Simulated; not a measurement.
# SiO2: properties of a relaxed candidate, part 2 of 3

The task, for SiO2: compute bands, density of states and charges, tighten the relaxation and compute its phonons.

DFT PBE+D3(BJ), scalar-relativistic, plane waves, PAW.

### Step 5. Changing settings: ecutrho_ratio 8, chi_scale 0.3

The input, input.yaml:

```yaml
crystal:
  lattice:
    - [2.6872028397, 0.0002734109, 0.0105064857]
    - [1.3431343898, 2.3274922003, 0.0278537079]
    - [1.3161843869, 0.7141440707, 4.5877763494]
  atoms:
    - { symbol: Si, position: [0.0, 0.0, 0.0] }
    - { symbol: O, position: [0.2666344143, 0.2681366301, 0.1999599993] }
    - { symbol: O, position: [0.7333655857, 0.7318633699, 0.8000400007] }
basis:
  ecutwfc: 420
  ecutrho_ratio: 8
kpoints:
  mp_grid: { grid: [10, 10, 6] }
hamiltonian:
  xc: pbe
  dispersion: d3bj
scf:
  occupations: { method: fixed }
  initial_density: { chi_scale: 0.3 }
output:
  forces: true
  eigenvalues: true
  stress: true
relax:
  adjacent_minimum: "off"
  f_tol: 0.001
  max_steps: 60
  cell: { stress_tol: 0.01 }
```

Started as:

```bash
$ dft run input.yaml --threads 1 --pin off --max-ram 2560MiB --backend cpu --events-out ev --progress --plain --runs-dir out
```

Standard output:

```text
Warning: RAYON_NUM_THREADS=1 ignored (pool sized by the plan → 1); use --threads N
Engine: dft, x86_64-unknown-linux-gnu
Pseudopotentials: kind: paw
Pseudopotential: Si, paw, valence charge 4, recommended cutoff 420 eV (normal), Si.paw
Pseudopotential: O, paw, valence charge 6, recommended cutoff 420 eV (normal), O.paw
Functional definition: PBE
  parameter kappa = 0.804
  parameter beta = 0.06672455060314922
  exchange = pbe_x(kappa = kappa, mu = beta*pi^2/3)
  correlation = pbe_c(beta = beta)
Crystal: 3 atoms, lattice volume = 28.617 Å³
Basis set: ecut = 420 eV, 561 PW (Γ), exchange–correlation on 54×54×96 points (8 copies of the dense FFT grid, shifted against one another)
Bands: 12, of which v1, the nominal top of the filled ones, is band 8 counted from 1 (7 counted from 0)
Symmetry: 2 space group operations
Space group: P-1 (ITA 2), of the structure as read, at distance tolerance 3.1e-5 Å
k-points: 304 of 600
Non-local potential: Si, projectors of the file, l = 0: 2, l = 1: 2, l = 2: 2
Non-local potential: O, projectors of the file, l = 0: 2, l = 1: 2, l = 2: 1
PAW form: soft (Blöchl's): semilocal exchange-correlation on the pseudo side does not see the compensation charge
PAW one-centre angular grid: Si, 110 points (default); XC on 64 Gauss nodes
PAW one-centre angular grid: O, 110 points (default); XC on 64 Gauss nodes
Initial density: superposition of atomic densities (chi_scale 0.3, normalization cell, long waves kept (reshape's long-wave potential 0.24 eV rms))
Initial wavefunctions: pseudopotential atomic-orbital guess
Functional: x = pbe(κ = 0.804, μ = 0.2195149727645171), c = pbe(β = 0.06672455060314922)
SCF iter   1: F=—  HF=-1773.973633 eV  |F-HF|=—  |Δ(HF+E_count)|=         —  Δρ=6.39e-2  dr2=1.29e0  ethr=3.10e-3  ⟨swp⟩=5.0  Hψ=21529  notcnv=0  defer=573
preconditioner: auto → none  [insulator: Δε(μ)=6.006 eV  Ē_g=18.775 eV  n_scr=2 (ndim 8)  ℏωp=27.8 eV  f_vac=0.014  ε∞_Penn≈3.2]
SCF iter   2: F=—  HF=-1773.640628 eV  |F-HF|=—  |Δ(HF+E_count)|=   3.33e-1  Δρ=2.82e-2  dr2=8.07e-2  ethr=3.10e-3  ⟨swp⟩=2.5  Hψ=8622  notcnv=0  defer=575
SCF iter   3: F=—  HF=-1773.670499 eV  |F-HF|=—  |Δ(HF+E_count)|=   2.99e-2  Δρ=1.24e-2  dr2=1.39e-2  ethr=5.04e-4  ⟨swp⟩=3.0  Hψ=6525  notcnv=0  defer=608
SCF iter   4: F=—  HF=-1773.677917 eV  |F-HF|=—  |Δ(HF+E_count)|=   7.42e-3  Δρ=4.18e-3  dr2=4.06e-3  ethr=8.68e-5  ⟨swp⟩=2.0  Hψ=5901  notcnv=0  defer=608
SCF iter   5: F=—  HF=-1773.676897 eV  |F-HF|=—  |Δ(HF+E_count)|=   1.02e-3  Δρ=3.79e-4  dr2=1.42e-5  ethr=2.54e-5  ⟨swp⟩=2.1  Hψ=5996  notcnv=0  defer=608
SCF iter   6: F=—  HF=-1773.676900 eV  |F-HF|=—  |Δ(HF+E_count)|=   3.19e-6  Δρ=6.13e-5  dr2=4.83e-7  ethr=8.86e-8  ⟨swp⟩=2.2  Hψ=6163  notcnv=0  defer=589
SCF iter   7: F=-1773.676900 eV  HF=-1773.676900 eV  |F-HF|=1.35e-10  |Δ(HF+E_count)|=   2.45e-7  Δρ=6.10e-6  dr2=6.09e-9  ethr=6.25e-10  ⟨swp⟩=8.8  Hψ=24020  notcnv=0
SCF 1 converged in 7 iterations: F = -1773.676900 eV  dr2 = 6.09e-9
relax step   1: F+E_penalty+E_count = -1773.67690048 eV  Δ(F+E_penalty+E_count) = +0.000e0 eV  max|allowed force component| = 1.217e-4 eV/Å  Δτ_max = 0.0000 Å  P = -0.000 GPa  Ω = 28.617 Å³  (7 SCF iters, dr2 threshold 1.00e-7 eV, accepted)
Initial density: handed on by an earlier stage of this run
Initial wavefunctions: those handed on with the density
iter 1 solved again at ethr=1.27e-8 eV; its pass at ethr=3.10e-3 eV (dr2=2.03e-6 eV) is discarded
SCF iter   1: F=—  HF=-1773.676913 eV  |F-HF|=—  |Δ(HF+E_count)|=         —  Δρ=1.77e-4  dr2=1.70e-6  ethr=1.27e-8  ⟨swp⟩=3.3  Hψ=23022  notcnv=0  defer=13
preconditioner: auto → none  [insulator: Δε(μ)=6.161 eV  Ē_g=18.763 eV  n_scr=2 (ndim 8)  ℏωp=27.8 eV  f_vac=0.070  ε∞_Penn≈3.2]
SCF iter   2: F=—  HF=-1773.676907 eV  |F-HF|=—  |Δ(HF+E_count)|=   5.85e-6  Δρ=8.56e-5  dr2=3.82e-7  ethr=1.06e-8  ⟨swp⟩=1.0  Hψ=3648  notcnv=0  defer=13
SCF iter   3: F=—  HF=-1773.676907 eV  |F-HF|=—  |Δ(HF+E_count)|=   1.58e-7  Δρ=6.66e-6  dr2=6.91e-9  ethr=2.39e-9  ⟨swp⟩=2.1  Hψ=5872  notcnv=0  defer=12
SCF iter   4: F=-1773.676907 eV  HF=-1773.676907 eV  |F-HF|=1.74e-9  |Δ(HF+E_count)|=  2.77e-11  Δρ=3.47e-6  dr2=2.31e-9  ethr=2.48e-11  ⟨swp⟩=7.6  Hψ=22280  notcnv=0
SCF 2 converged in 4 iterations: F = -1773.676907 eV  dr2 = 2.31e-9
relax step   2: F+E_penalty+E_count = -1773.67690711 eV  Δ(F+E_penalty+E_count) = -6.630e-6 eV  max|allowed force component| = 2.095e-4 eV/Å  Δτ_max = 0.0010 Å  P = -0.001 GPa  Ω = 28.617 Å³  energy of the carried Pulay correction = +1.104e-6 eV  (4 SCF iters, dr2 threshold 3.96e-9 eV, accepted)
Crystal: 3 atoms, lattice volume = 28.616 Å³
iter 1 solved again at ethr=2.49e-8 eV; its pass at ethr=3.10e-3 eV (dr2=3.98e-6 eV) is discarded
SCF iter   1: F=—  HF=-1773.676917 eV  |F-HF|=—  |Δ(HF+E_count)|=         —  Δρ=2.49e-4  dr2=3.36e-6  ethr=2.49e-8  ⟨swp⟩=3.3  Hψ=23053  notcnv=0  defer=121
preconditioner: auto → none  [insulator: Δε(μ)=6.160 eV  Ē_g=18.763 eV  n_scr=2 (ndim 8)  ℏωp=27.8 eV  f_vac=0.070  ε∞_Penn≈3.2]
SCF iter   2: F=—  HF=-1773.676912 eV  |F-HF|=—  |Δ(HF+E_count)|=   5.18e-6  Δρ=1.21e-4  dr2=7.58e-7  ethr=2.10e-8  ⟨swp⟩=1.0  Hψ=3648  notcnv=0
SCF iter   3: F=—  HF=-1773.676912 eV  |F-HF|=—  |Δ(HF+E_count)|=   1.69e-7  Δρ=8.64e-6  dr2=1.03e-8  ethr=4.74e-9  ⟨swp⟩=2.1  Hψ=5863  notcnv=0
SCF iter   4: F=—  HF=-1773.676912 eV  |F-HF|=—  |Δ(HF+E_count)|=  9.43e-10  Δρ=4.81e-6  dr2=4.48e-9  ethr=1.16e-11  ⟨swp⟩=7.1  Hψ=21835  notcnv=0
SCF iter   5: F=-1773.676912 eV  HF=-1773.676912 eV  |F-HF|=3.94e-10  |Δ(HF+E_count)|=   1.04e-9  Δρ=1.71e-6  dr2=5.32e-10  ethr=1.16e-11  ⟨swp⟩=3.1  Hψ=15164  notcnv=0
SCF 3 converged in 5 iterations: F = -1773.676912 eV  dr2 = 5.32e-10
relax step   3: F+E_penalty+E_count = -1773.67691206 eV  Δ(F+E_penalty+E_count) = -4.953e-6 eV  max|allowed force component| = 5.206e-4 eV/Å  Δτ_max = 0.0013 Å  P = +0.001 GPa  Ω = 28.616 Å³  energy of the carried Pulay correction = +3.115e-6 eV  (5 SCF iters, dr2 threshold 1.85e-9 eV, accepted)
Initial wavefunctions: pseudopotential atomic-orbital guess (no wavefunctions were taken with the density)
iter 1 solved again at ethr=4.74e-7 eV; its pass at ethr=3.10e-3 eV (dr2=7.59e-5 eV) is discarded
SCF iter   1: F=—  HF=-1773.676904 eV  |F-HF|=—  |Δ(HF+E_count)|=         —  Δρ=1.81e-5  dr2=8.60e-9  ethr=4.74e-7  ⟨swp⟩=3.0  Hψ=32374  notcnv=0  defer=608
eigensolver tolerance schedule: the retry pair's looser diagonalisation over-reported the residual by 8826.97 of it (diagonalisation noise at an unbounded share of the residual, at the tolerance the schedule requests for it); recorded, not acted on — ethr = c·dr2/N_el stays at c = 1.0e-1
SCF iter   2: F=—  HF=-1773.676899 eV  |F-HF|=—  |Δ(HF+E_count)|=   4.82e-6  Δρ=9.00e-6  dr2=2.31e-9  ethr=5.37e-11  ⟨swp⟩=3.3  Hψ=7971  notcnv=0  defer=590
SCF iter   3: F=—  HF=-1773.676899 eV  |F-HF|=—  |Δ(HF+E_count)|=   2.90e-7  Δρ=3.57e-6  dr2=4.95e-10  ethr=1.44e-11  ⟨swp⟩=2.3  Hψ=5678  notcnv=0  defer=590
SCF iter   4: F=—  HF=-1773.676899 eV  |F-HF|=—  |Δ(HF+E_count)|=   4.99e-8  Δρ=3.51e-7  dr2=2.24e-11  ethr=3.09e-12  ⟨swp⟩=2.5  Hψ=5755  notcnv=0  defer=590
SCF iter   5: F=—  HF=-1773.676899 eV  |F-HF|=—  |Δ(HF+E_count)|=  1.00e-10  Δρ=1.50e-7  dr2=2.36e-12  ethr=1.00e-12  ⟨swp⟩=1.0  Hψ=3648  notcnv=0  defer=590
SCF iter   6: F=-1773.676899 eV  HF=-1773.676899 eV  |F-HF|=2.27e-13  |Δ(HF+E_count)|=  2.48e-11  Δρ=2.73e-8  dr2=1.22e-13  ethr=1.00e-12  ⟨swp⟩=10.0  Hψ=24471  notcnv=0
SCF 4 converged in 6 iterations: F = -1773.676899 eV  dr2 = 1.22e-13
relax step   4: F+E_penalty+E_count = -1773.67689929 eV  Δ(F+E_penalty+E_count) = +1.277e-5 eV  max|allowed force component| = 5.727e-4 eV/Å  Δτ_max = 0.0000 Å  P = +0.000 GPa  Ω = 28.616 Å³  stress off target by 2.30e-2 GPa  SCF on the basis re-selected at this cell (its energy is not comparable with the rows above)  (6 SCF iters)
basis re-selected at this cell: Δ(F+E_penalty+E_count) = +1.277e-5 eV, ΔP = -0.000 GPa vs the last step (what re-selecting the basis moved, of the pressure what is left beyond the Pulay correction that the steps carried, after the strain that the cell walked since its last selection, with what the two solves' SCF thresholds leave and, on support functions, any second-order correction that the steps lacked; it is no measure of the basis error at this ecutwfc). This SCF's stress stands 2.30e-2 GPa from its target on what of the cell is left free (relax.cell.stress_tol is 1.00e-2 GPa) and its largest allowed force component is 5.73e-4 eV/Å (relax.f_tol is 1.00e-3 eV/Å): not within both, so this SCF does not close the relaxation
iter 1 solved again at ethr=1.21e-8 eV; its pass at ethr=3.10e-3 eV (dr2=1.94e-6 eV) is discarded
SCF iter   1: F=—  HF=-1773.676908 eV  |F-HF|=—  |Δ(HF+E_count)|=         —  Δρ=1.75e-4  dr2=1.65e-6  ethr=1.21e-8  ⟨swp⟩=3.4  Hψ=23092  notcnv=0  defer=12
SCF iter   2: F=—  HF=-1773.676902 eV  |F-HF|=—  |Δ(HF+E_count)|=   6.02e-6  Δρ=8.47e-5  dr2=3.72e-7  ethr=1.03e-8  ⟨swp⟩=1.0  Hψ=3648  notcnv=0  defer=12
SCF iter   3: F=—  HF=-1773.676902 eV  |F-HF|=—  |Δ(HF+E_count)|=   1.52e-7  Δρ=4.27e-6  dr2=1.32e-9  ethr=8.24e-12  ⟨swp⟩=7.2  Hψ=26229  notcnv=0
SCF iter   4: F=-1773.676902 eV  HF=-1773.676902 eV  |F-HF|=5.09e-11  |Δ(HF+E_count)|=  9.92e-10  Δρ=6.86e-7  dr2=9.65e-11  ethr=8.24e-12  ⟨swp⟩=4.8  Hψ=12566  notcnv=0
SCF 5 converged in 4 iterations: F = -1773.676902 eV  dr2 = 9.65e-11
relax step   5: F+E_penalty+E_count = -1773.67690224 eV  Δ(F+E_penalty+E_count) = -2.950e-6 eV  max|allowed force component| = 4.902e-4 eV/Å  Δτ_max = 0.0009 Å  P = +0.001 GPa  Ω = 28.616 Å³  energy of the carried Pulay correction = +1.491e-6 eV  (4 SCF iters, dr2 threshold 1.32e-9 eV, accepted)
iter 1 solved again at ethr=4.74e-7 eV; its pass at ethr=3.10e-3 eV (dr2=7.58e-5 eV) is discarded
SCF iter   1: F=—  HF=-1773.676889 eV  |F-HF|=—  |Δ(HF+E_count)|=         —  Δρ=9.91e-6  dr2=2.26e-9  ethr=4.74e-7  ⟨swp⟩=3.0  Hψ=32377  notcnv=0  defer=608
eigensolver tolerance schedule: the retry pair's looser diagonalisation over-reported the residual by 33581.24 of it (diagonalisation noise at an unbounded share of the residual, at the tolerance the schedule requests for it); recorded, not acted on — ethr = c·dr2/N_el stays at c = 1.0e-1
SCF iter   2: F=—  HF=-1773.676883 eV  |F-HF|=—  |Δ(HF+E_count)|=   5.44e-6  Δρ=4.98e-6  dr2=7.50e-10  ethr=1.41e-11  ⟨swp⟩=4.0  Hψ=9366  notcnv=0  defer=590
SCF iter   3: F=—  HF=-1773.676883 eV  |F-HF|=—  |Δ(HF+E_count)|=   9.72e-8  Δρ=2.05e-6  dr2=1.25e-10  ethr=4.69e-12  ⟨swp⟩=2.2  Hψ=5588  notcnv=0  defer=590
SCF iter   4: F=—  HF=-1773.676883 eV  |F-HF|=—  |Δ(HF+E_count)|=   1.92e-8  Δρ=2.59e-7  dr2=1.51e-11  ethr=1.00e-12  ⟨swp⟩=2.5  Hψ=5720  notcnv=0  defer=590
SCF iter   5: F=—  HF=-1773.676883 eV  |F-HF|=—  |Δ(HF+E_count)|=  1.59e-10  Δρ=1.29e-7  dr2=2.88e-12  ethr=1.00e-12  ⟨swp⟩=1.0  Hψ=3648  notcnv=0  defer=590
SCF iter   6: F=-1773.676883 eV  HF=-1773.676883 eV  |F-HF|=2.27e-13  |Δ(HF+E_count)|=  7.73e-12  Δρ=1.55e-8  dr2=2.85e-14  ethr=1.00e-12  ⟨swp⟩=10.0  Hψ=24356  notcnv=0
SCF 6 converged in 6 iterations: F = -1773.676883 eV  dr2 = 2.85e-14
relax step   6: F+E_penalty+E_count = -1773.67688337 eV  Δ(F+E_penalty+E_count) = +1.887e-5 eV  max|allowed force component| = 5.082e-4 eV/Å  Δτ_max = 0.0000 Å  P = +0.000 GPa  Ω = 28.616 Å³  stress off target by 1.39e-2 GPa  SCF on the basis re-selected at this cell (its energy is not comparable with the rows above)  (6 SCF iters)
basis re-selected at this cell: Δ(F+E_penalty+E_count) = +1.887e-5 eV, ΔP = -0.000 GPa vs the last step (what re-selecting the basis moved, of the pressure what is left beyond the Pulay correction that the steps carried, after the strain that the cell walked since its last selection, with what the two solves' SCF thresholds leave and, on support functions, any second-order correction that the steps lacked; it is no measure of the basis error at this ecutwfc). This SCF's stress stands 1.39e-2 GPa from its target on what of the cell is left free (relax.cell.stress_tol is 1.00e-2 GPa) and its largest allowed force component is 5.08e-4 eV/Å (relax.f_tol is 1.00e-3 eV/Å): not within both, so this SCF does not close the relaxation
iter 1 solved again at ethr=1.18e-8 eV; its pass at ethr=3.10e-3 eV (dr2=1.89e-6 eV) is discarded
SCF iter   1: F=—  HF=-1773.676872 eV  |F-HF|=—  |Δ(HF+E_count)|=         —  Δρ=1.48e-4  dr2=2.44e-6  ethr=1.18e-8  ⟨swp⟩=2.0  Hψ=21359  notcnv=0  defer=41
preconditioner: auto → none  [insulator: Δε(μ)=6.160 eV  Ē_g=18.762 eV  n_scr=2 (ndim 8)  ℏωp=27.8 eV  f_vac=0.070  ε∞_Penn≈3.2]
SCF iter   2: F=—  HF=-1773.676865 eV  |F-HF|=—  |Δ(HF+E_count)|=   6.62e-6  Δρ=6.84e-5  dr2=4.10e-7  ethr=1.18e-8  ⟨swp⟩=2.0  Hψ=5770  notcnv=0  defer=41
SCF iter   3: F=—  HF=-1773.676865 eV  |F-HF|=—  |Δ(HF+E_count)|=   2.28e-8  Δρ=1.38e-5  dr2=2.79e-8  ethr=2.56e-9  ⟨swp⟩=2.0  Hψ=6080  notcnv=0  defer=41
SCF iter   4: F=—  HF=-1773.676865 eV  |F-HF|=—  |Δ(HF+E_count)|=   3.92e-9  Δρ=5.10e-6  dr2=4.39e-9  ethr=1.74e-10  ⟨swp⟩=2.3  Hψ=5845  notcnv=0  defer=41
SCF iter   5: F=-1773.676865 eV  HF=-1773.676865 eV  |F-HF|=7.05e-11  |Δ(HF+E_count)|=  9.13e-10  Δρ=1.14e-6  dr2=1.65e-10  ethr=3.04e-12  ⟨swp⟩=6.5  Hψ=24316  notcnv=0
SCF 7 converged in 5 iterations: F = -1773.676865 eV  dr2 = 1.65e-10
relax step   7: F+E_penalty+E_count = -1773.67686542 eV  Δ(F+E_penalty+E_count) = +1.795e-5 eV  max|allowed force component| = 1.340e-2 eV/Å  Δτ_max = 0.0007 Å  P = -0.011 GPa  Ω = 28.617 Å³  energy of the carried Pulay correction = -4.336e-6 eV  (5 SCF iters, dr2 threshold 4.86e-10 eV, rejected (line search))
iter 1 solved again at ethr=1.32e-8 eV; its pass at ethr=3.10e-3 eV (dr2=2.11e-6 eV) is discarded
SCF iter   1: F=—  HF=-1773.676889 eV  |F-HF|=—  |Δ(HF+E_count)|=         —  Δρ=1.57e-4  dr2=2.47e-6  ethr=1.32e-8  ⟨swp⟩=2.2  Hψ=21109  notcnv=0  defer=36
SCF iter   2: F=—  HF=-1773.676883 eV  |F-HF|=—  |Δ(HF+E_count)|=   6.57e-6  Δρ=7.35e-5  dr2=4.32e-7  ethr=1.32e-8  ⟨swp⟩=2.0  Hψ=5556  notcnv=0  defer=36
SCF iter   3: F=—  HF=-1773.676883 eV  |F-HF|=—  |Δ(HF+E_count)|=   5.17e-8  Δρ=1.44e-5  dr2=3.09e-8  ethr=2.70e-9  ⟨swp⟩=2.0  Hψ=6081  notcnv=0  defer=35
SCF iter   4: F=—  HF=-1773.676883 eV  |F-HF|=—  |Δ(HF+E_count)|=   4.59e-9  Δρ=5.16e-6  dr2=4.38e-9  ethr=1.93e-10  ⟨swp⟩=2.4  Hψ=5806  notcnv=0  defer=35
SCF iter   5: F=—  HF=-1773.676883 eV  |F-HF|=—  |Δ(HF+E_count)|=  8.74e-10  Δρ=1.16e-6  dr2=1.65e-10  ethr=2.74e-11  ⟨swp⟩=2.3  Hψ=5433  notcnv=0  defer=35
SCF iter   6: F=—  HF=-1773.676883 eV  |F-HF|=—  |Δ(HF+E_count)|=  1.82e-12  Δρ=1.43e-7  dr2=4.09e-12  ethr=1.03e-12  ⟨swp⟩=2.3  Hψ=5816  notcnv=0  defer=35
SCF iter   7: F=-1773.676883 eV  HF=-1773.676883 eV  |F-HF|=2.27e-13  |Δ(HF+E_count)|=  4.55e-13  Δρ=2.63e-8  dr2=5.71e-14  ethr=1.00e-12  ⟨swp⟩=8.7  Hψ=24032  notcnv=0
SCF 8 converged in 7 iterations: F = -1773.676883 eV  dr2 = 5.71e-14
relax step   8: F+E_penalty+E_count = -1773.67688294 eV  Δ(F+E_penalty+E_count) = +4.364e-7 eV  max|allowed force component| = 6.692e-5 eV/Å  Δτ_max = 0.0001 Å  P = +0.000 GPa  Ω = 28.616 Å³  energy of the carried Pulay correction = -6.298e-7 eV  (7 SCF iters, accepted)
iter 1 solved again at ethr=4.71e-7 eV; its pass at ethr=3.10e-3 eV (dr2=7.54e-5 eV) is discarded
SCF iter   1: F=—  HF=-1773.676900 eV  |F-HF|=—  |Δ(HF+E_count)|=         —  Δρ=1.80e-6  dr2=2.85e-10  ethr=4.71e-7  ⟨swp⟩=3.0  Hψ=32381  notcnv=0  defer=608
eigensolver tolerance schedule: the retry pair's looser diagonalisation over-reported the residual by 264469.21 of it (diagonalisation noise at an unbounded share of the residual, at the tolerance the schedule requests for it); recorded, not acted on — ethr = c·dr2/N_el stays at c = 1.0e-1
SCF iter   2: F=—  HF=-1773.676893 eV  |F-HF|=—  |Δ(HF+E_count)|=   6.46e-6  Δρ=1.42e-6  dr2=2.88e-10  ethr=1.78e-12  ⟨swp⟩=4.4  Hψ=10333  notcnv=0  defer=591
SCF iter   3: F=—  HF=-1773.676893 eV  |F-HF|=—  |Δ(HF+E_count)|=  3.77e-11  Δρ=6.95e-7  dr2=4.32e-11  ethr=1.78e-12  ⟨swp⟩=2.6  Hψ=5637  notcnv=0  defer=591
SCF iter   4: F=—  HF=-1773.676893 eV  |F-HF|=—  |Δ(HF+E_count)|=  4.46e-11  Δρ=1.31e-7  dr2=6.37e-12  ethr=1.00e-12  ⟨swp⟩=2.8  Hψ=5505  notcnv=0  defer=591
SCF iter   5: F=—  HF=-1773.676893 eV  |F-HF|=—  |Δ(HF+E_count)|=  9.09e-13  Δρ=9.53e-8  dr2=1.88e-12  ethr=1.00e-12  ⟨swp⟩=1.0  Hψ=3648  notcnv=0  defer=591
SCF iter   6: F=-1773.676893 eV  HF=-1773.676893 eV  |F-HF|=4.55e-13  |Δ(HF+E_count)|=  9.09e-13  Δρ=3.49e-8  dr2=2.33e-13  ethr=1.00e-12  ⟨swp⟩=9.3  Hψ=22778  notcnv=0
SCF 9 converged in 6 iterations: F = -1773.676893 eV  dr2 = 2.33e-13
relax step   9: F+E_penalty+E_count = -1773.67689349 eV  Δ(F+E_penalty+E_count) = -1.056e-5 eV  max|allowed force component| = 6.058e-5 eV/Å  Δτ_max = 0.0000 Å  P = +0.000 GPa  Ω = 28.616 Å³  stress off target by 5.28e-3 GPa  SCF on the basis re-selected at this cell (its energy is not comparable with the rows above)  (6 SCF iters)
basis re-selected at this cell: Δ(F+E_penalty+E_count) = -1.056e-5 eV, ΔP = +0.000 GPa vs the last step (what re-selecting the basis moved, of the pressure what is left beyond the Pulay correction that the steps carried, after the strain that the cell walked since its last selection, with what the two solves' SCF thresholds leave and, on support functions, any second-order correction that the steps lacked; it is no measure of the basis error at this ecutwfc). This SCF's stress stands 5.28e-3 GPa from its target on what of the cell is left free (relax.cell.stress_tol is 1.00e-2 GPa) and its largest allowed force component is 6.06e-5 eV/Å (relax.f_tol is 1.00e-3 eV/Å): within both
SCF converged after 6 iterations
Free energy (F): -1773.676893 eV
Harris-Foulkes:  -1773.676893 eV  (|F-HF|=4.55e-13)
Internal energy: -1773.676893 eV  (E = F + TS)
E sigma→0 (E₀):  -1773.676893 eV
Fermi energy:    6.146669 eV
--- Per-component energies (eV) ---
  E_band       = -18.963570
  E_kinetic    = 405.036547
  E_local      = -849.457010  (includes V_loc(G=0)·N_el)
  E_nonlocal   = 117.986238
  E_hartree    = 311.209899
  E_xc         = -206.025696
  E_vxc        = -239.743016  (∫ρ·V_xc dr)
  E_paw        = -829.917013  (= ΣΔE_a)
  E_vpaw       = -75.206431  (= ΣTr[D̂ρ^β])
  E_aug_tail   = 0.000289  (compensation charges beyond the density's cutoff)
  E_ewald      = -721.946995
  E_disp       = -0.563153  (pairwise vdW)
  E_smearing   = -0.000000  (= −TS)
  E_closure    = -0.000000  (closes the sum)
  Σ components = -1773.676893   (vs F -1773.676893, Δ=0.00e0)
--- Forces (eV/Å), atoms counted from 1 ---
  atom   1  Si     0.00000000     0.00000000     0.00000000
  atom   2  O     -0.00004154    -0.00006058     0.00000467
  atom   3  O      0.00004154     0.00006058    -0.00000467
  max |Σ_I F_I| component: 0.00e0 eV/Å
--- Stress (GPa, compression-positive) ---
        0.002039       0.001091       0.002358
        0.001091      -0.001573       0.003634
        0.002358       0.003631       0.000543
  P = ⅓ Tr σ = 0.0003 GPa (0.003 kbar)
--- Band table (eV; the first three rows and the last of 304) ---
  k-point 0: bands = ["-15.3366", "-11.4444", "0.7227", "3.8155", "3.8158", "4.9200", "4.9201", "5.9044", "12.3069", "14.2955", "19.3078", "19.3083"]
  k-point 1: bands = ["-15.3188", "-11.4901", "0.9312", "3.8216", "3.8218", "4.9106", "4.9107", "5.5939", "12.5400", "14.3228", "19.3285", "19.3291"]
  k-point 2: bands = ["-15.2822", "-11.5813", "1.4291", "3.8347", "3.8347", "4.8929", "4.8930", "4.9207", "13.0065", "14.3745", "19.2909", "19.3715"]
  k-point 303: bands = ["-12.4619", "-11.4303", "-2.1476", "-0.2591", "2.0872", "3.9962", "4.4301", "4.6150", "14.0613", "16.6738", "19.4060", "20.7805"]
--- Relaxed structure (6 steps of the walk, 5 accepted, 3 SCFs on fresh bases) ---
  F+E_penalty+E_count = -1773.67689349 eV   max|allowed force component| = 6.058e-5 eV/Å   (the final SCF, on the basis selected at the relaxed cell)
  cell:  # Å, volume = 28.6160 Å³
    - [2.6873183485539625, 0.00031554345805852156, 0.012865832588086015]
    - [1.3432334755498878, 2.327365651975868, 0.03286915893879144]
    - [1.3202700398823075, 0.7216608773763895, 4.590178869862466]
  atoms:
    - { symbol: Si, position: [0.0, 0.0, 0.0] }
    - { symbol: O, position: [0.2666820059036206, 0.26686970477924943, 0.19996441404351012] }
    - { symbol: O, position: [0.7333179940963794, 0.73313029522075, 0.8000355859564898] }
```

Run time: 67 s. Hardware: 1 thread of AMD EPYC 7R43 (Zen 3), shared host; peak memory 0.44 GiB.

```
    run     ending  energy change  pressure (GPa)  gap (eV)  force (eV/Å)  cycles  time
 step 4  converged              0             0.0      6.16          0.00      53  91 s
variant  converged   0.0 meV/atom             0.0      6.16          0.00      50  67 s
```

Changing the numerical grids and start leaves the energy as it was (0.0 meV/atom).

(Part 2 of 3 ends here.)
